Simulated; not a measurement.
# TiHO (doublet): PBE, r2SCAN, PBE0, B3LYP, wB97M-V, B2PLYP, RPA-PBE over vertical spin and charge gaps, def2-TZVPP, part 2 of 3

Gaussian basis; def2-TZVPP, all electrons in the functionals, frozen cores in the correlation of double hybrids and RPA. Earlier steps stand in the parts before.

### Step 13. PBE0, charge 1, triplet

in.yaml

```yaml
crystal:
  periodic: [false, false, false]
  atoms:
    - {symbol: Ti, position_ang: [0.000000, -0.075060, 0.375924]}
    - {symbol: O, position_ang: [0.000000, 0.139135, -1.216428]}
    - {symbol: H, position_ang: [0.000000, 1.356032, 1.456176]}
basis:
  gaussian: {orbitals: def2-TZVPP}
total_charge: 1
magnetization: {spin_polarized: true, initial_magnetization: 2}
hamiltonian: {xc: {name: PBE0}}
output: {forces: true, orbitals: {seedname: orbitals}}
```

On the command line:

```console
> dft run in.yaml --threads 2 --pin off --events-out ev --progress --plain --max-ram 16896MiB --backend cuda --devices 0, --max-vram 18GiB
```

Log (excerpt; [...] marks lines left out):

```text
Functional definition: PBE0
  name "PBE0"
  cite "Adamo & Barone, J. Chem. Phys. 110, 6158 (1999) doi:10.1063/1.478522"
  cite "Perdew, Burke & Ernzerhof, Phys. Rev. Lett. 77, 3865 (1996) doi:10.1103/PhysRevLett.77.3865"
  parent pbe
[...]
722 factors; their error is unknown
[...]
mean field -25161.36795991 eV, -924.6632175390 hartree, gradient 7.1e-6 eV, S^2 2.013288; 1 other end points of the search recorded, 0 dependent functions left out
[...]
reference -25161.36799120 eV, -924.6632186890 hartree; 16, 14 occupied and 93, 95 virtual orbitals, 722 factors
Total energy: -25161.36799120 eV, -924.6632186890 hartree
Atom 0 at     0.000000    -0.075060     0.375924 Å, force    -0.000000    -1.307718    -3.418773 eV/Å
Atom 1 at     0.000000     0.139135    -1.216428 Å, force     0.000000    -0.231019     2.352289 eV/Å
Atom 2 at     0.000000     1.356032     1.456176 Å, force    -0.000000     1.538737     1.066484 eV/Å
Dipole moment:     0.000000    -0.142308     1.368249 e Å
```

Run time: 3.1 s. Hardware: 1 × H100 (card shared with other runs) with 2 threads of AMD EPYC 7R13, shared host; peak host memory 0.84 GiB.

From the report: ⟨S²⟩ of the determinant 2.013 (pure triplet: 2.00).

From charge 0, doublet: +921.5 kJ/mol.

### Step 14. B3LYP, charge 0, doublet

in.yaml

```yaml
crystal:
  periodic: [false, false, false]
  atoms:
    - {symbol: Ti, position_ang: [0.000000, -0.075060, 0.375924]}
    - {symbol: O, position_ang: [0.000000, 0.139135, -1.216428]}
    - {symbol: H, position_ang: [0.000000, 1.356032, 1.456176]}
basis:
  gaussian: {orbitals: def2-TZVPP}
magnetization: {spin_polarized: true, initial_magnetization: 1}
hamiltonian: {xc: {name: B3LYP}}
```

The command is unchanged.

Log (excerpt; [...] marks lines left out):

```text
Functional definition: B3LYP
  name "B3LYP"
  cite "Stephens, Devlin, Chabalowski & Frisch, J. Phys. Chem. 98, 11623 (1994) doi:10.1021/j100096a001"
  cite "Becke, Phys. Rev. A 38, 3098 (1988) doi:10.1103/PhysRevA.38.3098"
  cite "Lee, Yang & Parr, Phys. Rev. B 37, 785 (1988) doi:10.1103/PhysRevB.37.785"
  cite "Vosko, Wilk & Nusair, Can. J. Phys. 58, 1200 (1980) doi:10.1139/p80-159"
[...]
708 factors; their error is unknown
[...]
mean field -25179.25901574 eV, -925.3207017137 hartree, gradient 9.3e-6 eV, S^2 0.758230; 6 other end points of the search recorded, 0 dependent functions left out
reference -25179.25923571 eV, -925.3207097976 hartree; 16, 15 occupied and 93, 94 virtual orbitals, 708 factors
Total energy: -25179.25923571 eV, -925.3207097976 hartree
```

It took 4.1 s on 1 × H100 (card shared with other runs) with 2 threads of AMD EPYC 7R13, shared host; peak host memory 0.83 GiB.

From the report: ⟨S²⟩ of the determinant 0.758 (pure doublet: 0.75).

### Step 15. B3LYP, charge 0, quartet

Changes to in.yaml since step 14:

```diff
@@ -8,3 +8,3 @@
   gaussian: {orbitals: def2-TZVPP}
-magnetization: {spin_polarized: true, initial_magnetization: 1}
+magnetization: {spin_polarized: true, initial_magnetization: 3}
 hamiltonian: {xc: {name: B3LYP}}
```

The command is unchanged.

Log (excerpt; [...] marks lines left out):

```text
Functional definition: B3LYP
  name "B3LYP"
  cite "Stephens, Devlin, Chabalowski & Frisch, J. Phys. Chem. 98, 11623 (1994) doi:10.1021/j100096a001"
  cite "Becke, Phys. Rev. A 38, 3098 (1988) doi:10.1103/PhysRevA.38.3098"
  cite "Lee, Yang & Parr, Phys. Rev. B 37, 785 (1988) doi:10.1103/PhysRevB.37.785"
  cite "Vosko, Wilk & Nusair, Can. J. Phys. 58, 1200 (1980) doi:10.1139/p80-159"
[...]
708 factors; their error is unknown
[...]
mean field -25176.02490592 eV, -925.2018503698 hartree, gradient 7.8e-6 eV, S^2 3.759594; 5 other end points of the search recorded, 0 dependent functions left out
reference -25176.02512777 eV, -925.2018585229 hartree; 17, 14 occupied and 92, 95 virtual orbitals, 708 factors
Total energy: -25176.02512777 eV, -925.2018585229 hartree
```

Wall time 2.3 s (1 × H100 (card shared with other runs) with 2 threads of AMD EPYC 7R13, shared host); peak host memory 0.83 GiB.

From the report: ⟨S²⟩ of the determinant 3.760 (pure quartet: 3.75).

From charge 0, doublet: +312.0 kJ/mol.

### Step 16. B3LYP, charge 1, singlet

Changes to in.yaml since step 15:

```diff
@@ -8,3 +8,4 @@
   gaussian: {orbitals: def2-TZVPP}
-magnetization: {spin_polarized: true, initial_magnetization: 3}
+total_charge: 1
+magnetization: {spin_polarized: true, initial_magnetization: 0}
 hamiltonian: {xc: {name: B3LYP}}
```

On the command line:

```console
> dft run in.yaml --threads 1 --pin off --events-out ev --progress --plain --max-ram 2816MiB --backend cpu
```

Log (excerpt; [...] marks lines left out):

```text
Functional definition: B3LYP
  name "B3LYP"
  cite "Stephens, Devlin, Chabalowski & Frisch, J. Phys. Chem. 98, 11623 (1994) doi:10.1021/j100096a001"
  cite "Becke, Phys. Rev. A 38, 3098 (1988) doi:10.1103/PhysRevA.38.3098"
  cite "Lee, Yang & Parr, Phys. Rev. B 37, 785 (1988) doi:10.1103/PhysRevB.37.785"
  cite "Vosko, Wilk & Nusair, Can. J. Phys. 58, 1200 (1980) doi:10.1139/p80-159"
[...]
708 factors; their error is unknown
[...]
mean field -25171.05691291 eV, -925.0192799942 hartree, gradient 6.0e-6 eV, S^2 0.000000; 2 other end points of the search recorded, 0 dependent functions left out
reference -25171.05710965 eV, -925.0192872242 hartree; 15, 15 occupied and 94, 94 virtual orbitals, 708 factors
Total energy: -25171.05710965 eV, -925.0192872242 hartree
```

Wall time 7 s (1 thread of AMD EPYC 7R13, shared host); peak memory 0.32 GiB.

From the report: ⟨S²⟩ of the determinant 0.000 (pure singlet: 0.00).

From charge 0, doublet: +791.4 kJ/mol.

### Step 17. B3LYP, charge 1, triplet

Changes to in.yaml since step 16:

```diff
@@ -9,3 +9,3 @@
 total_charge: 1
-magnetization: {spin_polarized: true, initial_magnetization: 0}
+magnetization: {spin_polarized: true, initial_magnetization: 2}
 hamiltonian: {xc: {name: B3LYP}}
```

On the command line:

```console
> dft run in.yaml --threads 2 --pin off --events-out ev --progress --plain --max-ram 16896MiB --backend cuda --devices 0, --max-vram 18GiB
```

Log (excerpt; [...] marks lines left out):

```text
Functional definition: B3LYP
  name "B3LYP"
  cite "Stephens, Devlin, Chabalowski & Frisch, J. Phys. Chem. 98, 11623 (1994) doi:10.1021/j100096a001"
  cite "Becke, Phys. Rev. A 38, 3098 (1988) doi:10.1103/PhysRevA.38.3098"
  cite "Lee, Yang & Parr, Phys. Rev. B 37, 785 (1988) doi:10.1103/PhysRevB.37.785"
  cite "Vosko, Wilk & Nusair, Can. J. Phys. 58, 1200 (1980) doi:10.1139/p80-159"
[...]
708 factors; their error is unknown
[...]
mean field -25169.48206542 eV, -924.9614054163 hartree, gradient 9.1e-6 eV, S^2 2.008009; 5 other end points of the search recorded, 0 dependent functions left out
reference -25169.48227106 eV, -924.9614129737 hartree; 16, 14 occupied and 93, 95 virtual orbitals, 708 factors
Total energy: -25169.48227106 eV, -924.9614129737 hartree
```

Run time: 4 s. Hardware: 1 × H100 (card shared with other runs) with 2 threads of AMD EPYC 7R13, shared host; peak host memory 0.83 GiB.

From the report: ⟨S²⟩ of the determinant 2.008 (pure triplet: 2.00).

From charge 0, doublet: +943.3 kJ/mol.

### Step 18. wB97M-V, charge 0, doublet

Changes to in.yaml since step 17:

```diff
@@ -8,4 +8,4 @@
   gaussian: {orbitals: def2-TZVPP}
-total_charge: 1
-magnetization: {spin_polarized: true, initial_magnetization: 2}
-hamiltonian: {xc: {name: B3LYP}}
+magnetization: {spin_polarized: true, initial_magnetization: 1}
+hamiltonian: {xc: {name: wB97M-V}}
+output: {orbitals: {seedname: orbitals}}
```

Launched as before.

Log (excerpt; [...] marks lines left out):

```text
Functional definition: wB97M-V
  name "wB97M-V"
  cite "Mardirossian & Head-Gordon, J. Chem. Phys. 144, 214110 (2016) doi:10.1063/1.4952647"
  cite "Becke, J. Chem. Phys. 107, 8554 (1997) doi:10.1063/1.475007"
  cite "Vydrov & Van Voorhis, J. Chem. Phys. 133, 244103 (2010) doi:10.1063/1.3521275"
  # Of w^i u^j: cxij and so on, Table III.
[...]
  gx(w, u) = 1 - cx + cx01*u + cx10*w
[...]
      + integral(e_c_pw_mod_opposite_spin*gos(b97_w_opposite, b97_u_opposite)) + vv10(b, c)
674 factors; their error is unknown
129 factors; integrals over basis functions are off by at most 1.0e-3 eV
[...]
mean field -25176.37786279 eV, -925.2148212957 hartree, gradient 9.0e-6 eV, S^2 0.755676; 5 other end points of the search recorded, 0 dependent functions left out
reference -25176.37791610 eV, -925.2148232548 hartree; 16, 15 occupied and 93, 94 virtual orbitals, 674 factors
Total energy: -25176.37791610 eV, -925.2148232548 hartree
```

It took 8.5 s on 1 × H100 (card shared with other runs) with 2 threads of AMD EPYC 7R13, shared host; peak host memory 0.95 GiB.

From the report: ⟨S²⟩ of the determinant 0.756 (pure doublet: 0.75).

### Step 19. wB97M-V, charge 0, quartet

Changes to in.yaml since step 18:

```diff
@@ -8,3 +8,3 @@
   gaussian: {orbitals: def2-TZVPP}
-magnetization: {spin_polarized: true, initial_magnetization: 1}
+magnetization: {spin_polarized: true, initial_magnetization: 3}
 hamiltonian: {xc: {name: wB97M-V}}
```

The command is unchanged.

Log (excerpt; [...] marks lines left out):

```text
Functional definition: wB97M-V
  name "wB97M-V"
  cite "Mardirossian & Head-Gordon, J. Chem. Phys. 144, 214110 (2016) doi:10.1063/1.4952647"
  cite "Becke, J. Chem. Phys. 107, 8554 (1997) doi:10.1063/1.475007"
  cite "Vydrov & Van Voorhis, J. Chem. Phys. 133, 244103 (2010) doi:10.1063/1.3521275"
  # Of w^i u^j: cxij and so on, Table III.
[...]
  gx(w, u) = 1 - cx + cx01*u + cx10*w
[...]
      + integral(e_c_pw_mod_opposite_spin*gos(b97_w_opposite, b97_u_opposite)) + vv10(b, c)
674 factors; their error is unknown
129 factors; integrals over basis functions are off by at most 1.0e-3 eV
[...]
mean field -25172.78537711 eV, -925.0827998822 hartree, gradient 1.5e-5 eV, S^2 3.758791; 5 other end points of the search recorded, 0 dependent functions left out
reference -25172.78543042 eV, -925.0828018411 hartree; 17, 14 occupied and 92, 95 virtual orbitals, 674 factors
Total energy: -25172.78543042 eV, -925.0828018411 hartree
```

Run time: 4.6 s. Hardware: 1 × H100 (card shared with other runs) with 2 threads of AMD EPYC 7R13, shared host; peak host memory 0.95 GiB.

From the report: ⟨S²⟩ of the determinant 3.759 (pure quartet: 3.75).

From charge 0, doublet: +346.6 kJ/mol.

### Step 20. wB97M-V, charge 1, singlet

Changes to in.yaml since step 19:

```diff
@@ -8,3 +8,4 @@
   gaussian: {orbitals: def2-TZVPP}
-magnetization: {spin_polarized: true, initial_magnetization: 3}
+total_charge: 1
+magnetization: {spin_polarized: true, initial_magnetization: 0}
 hamiltonian: {xc: {name: wB97M-V}}
```

On the command line:

```console
> dft run in.yaml --threads 1 --pin off --events-out ev --progress --plain --max-ram 2816MiB --backend cpu
```

Log (excerpt; [...] marks lines left out):

```text
Functional definition: wB97M-V
  name "wB97M-V"
  cite "Mardirossian & Head-Gordon, J. Chem. Phys. 144, 214110 (2016) doi:10.1063/1.4952647"
  cite "Becke, J. Chem. Phys. 107, 8554 (1997) doi:10.1063/1.475007"
  cite "Vydrov & Van Voorhis, J. Chem. Phys. 133, 244103 (2010) doi:10.1063/1.3521275"
  # Of w^i u^j: cxij and so on, Table III.
[...]
  gx(w, u) = 1 - cx + cx01*u + cx10*w
[...]
      + integral(e_c_pw_mod_opposite_spin*gos(b97_w_opposite, b97_u_opposite)) + vv10(b, c)
674 factors; their error is unknown
129 factors; integrals over basis functions are off by at most 1.0e-3 eV
[...]
mean field -25168.21979558 eV, -924.9150178555 hartree, gradient 6.8e-6 eV, S^2 0.000000; 1 other end points of the search recorded, 0 dependent functions left out
reference -25168.21984151 eV, -924.9150195435 hartree; 15, 15 occupied and 94, 94 virtual orbitals, 674 factors
Total energy: -25168.21984151 eV, -924.9150195435 hartree
```

It took 25 s on 1 thread of AMD EPYC 7R13, shared host; peak memory 0.45 GiB.

From the report: ⟨S²⟩ of the determinant 0.000 (pure singlet: 0.00).

From charge 0, doublet: +787.1 kJ/mol.

### Step 21. wB97M-V, charge 1, triplet

Changes to in.yaml since step 20:

```diff
@@ -9,4 +9,4 @@
 total_charge: 1
-magnetization: {spin_polarized: true, initial_magnetization: 0}
+magnetization: {spin_polarized: true, initial_magnetization: 2}
 hamiltonian: {xc: {name: wB97M-V}}
-output: {orbitals: {seedname: orbitals}}
+output: {forces: true, orbitals: {seedname: orbitals}}
```

On the command line:

```console
> dft run in.yaml --threads 2 --pin off --events-out ev --progress --plain --max-ram 16896MiB --backend cuda --devices 0, --max-vram 18GiB
```

Log:

```text
Functional definition: wB97M-V
  name "wB97M-V"
  cite "Mardirossian & Head-Gordon, J. Chem. Phys. 144, 214110 (2016) doi:10.1063/1.4952647"
  cite "Becke, J. Chem. Phys. 107, 8554 (1997) doi:10.1063/1.475007"
  cite "Vydrov & Van Voorhis, J. Chem. Phys. 133, 244103 (2010) doi:10.1063/1.3521275"
  # Of w^i u^j: cxij and so on, Table III.
  parameter omega = 0.3/bohr
  parameter cx = 0.15
  parameter cx01 = 1.007
  parameter cx10 = 0.259
  parameter css00 = 0.443
  parameter css04 = -1.437
  parameter css10 = -4.535
  parameter css20 = -3.390
  parameter css43 = 4.278
  parameter cos00 = 1.000
  parameter cos10 = 1.358
  parameter cos20 = 2.924
  parameter cos21 = -8.812
  parameter cos60 = -1.390
  parameter cos61 = 9.142
  parameter b = 6.0
  parameter c = 0.01
  gx(w, u) = 1 - cx + cx01*u + cx10*w
  gss(w, u) = css00 + css04*u^4 + css10*w + css20*w^2 + css43*w^4*u^3
  gos(w, u) = cos00 + cos10*w + (cos20 + cos21*u)*w^2 + (cos60 + cos61*u)*w^6
  exchange = spin_sum(e_x_unif_sr(omega)*gx(b97_w, b97_u_x)) + cx*exact_x_sr(omega) + exact_x_lr(omega)
  correlation = spin_sum(e_c_pw_mod_same_spin*gss(b97_w, b97_u_same))
      + integral(e_c_pw_mod_opposite_spin*gos(b97_w_opposite, b97_u_opposite)) + vv10(b, c)
674 factors; their error is unknown
129 factors; integrals over basis functions are off by at most 1.0e-3 eV
mean field evaluation 1: about -25135.6897 eV, gradient 8.8e1 eV
mean field evaluation 2: about -24849.4467 eV, gradient 2.5e2 eV
mean field evaluation 4: about -25164.8102 eV, gradient 1.1e1 eV
mean field evaluation 8: about -25165.8802 eV, gradient 1.6e0 eV
mean field evaluation 16: about -25166.3712 eV, gradient 7.0e-2 eV
mean field evaluation 32: about -25166.3714 eV, gradient 1.3e-4 eV
mean field -25166.57171606 eV, -924.8544520502 hartree, gradient 9.0e-6 eV, S^2 2.009441; 2 other end points of the search recorded, 0 dependent functions left out
the calculation of the forces begins
reference -25166.57176367 eV, -924.8544538000 hartree; 16, 14 occupied and 93, 95 virtual orbitals, 674 factors
Total energy: -25166.57176367 eV, -924.8544538000 hartree
Atom 0 at     0.000000    -0.075060     0.375924 Å, force    -0.000000    -1.411328    -3.666351 eV/Å
Atom 1 at     0.000000     0.139135    -1.216428 Å, force     0.000000    -0.242411     2.526450 eV/Å
Atom 2 at     0.000000     1.356032     1.456176 Å, force     0.000000     1.653739     1.139901 eV/Å
Dipole moment:     0.000000    -0.150091     1.402802 e Å
```

Wall time 17 s (1 × H100 (card shared with other runs) with 2 threads of AMD EPYC 7R13, shared host); peak host memory 0.95 GiB.

From the report: ⟨S²⟩ of the determinant 2.009 (pure triplet: 2.00).

From charge 0, doublet: +946.1 kJ/mol.

(Continued in part 3 of 3.)
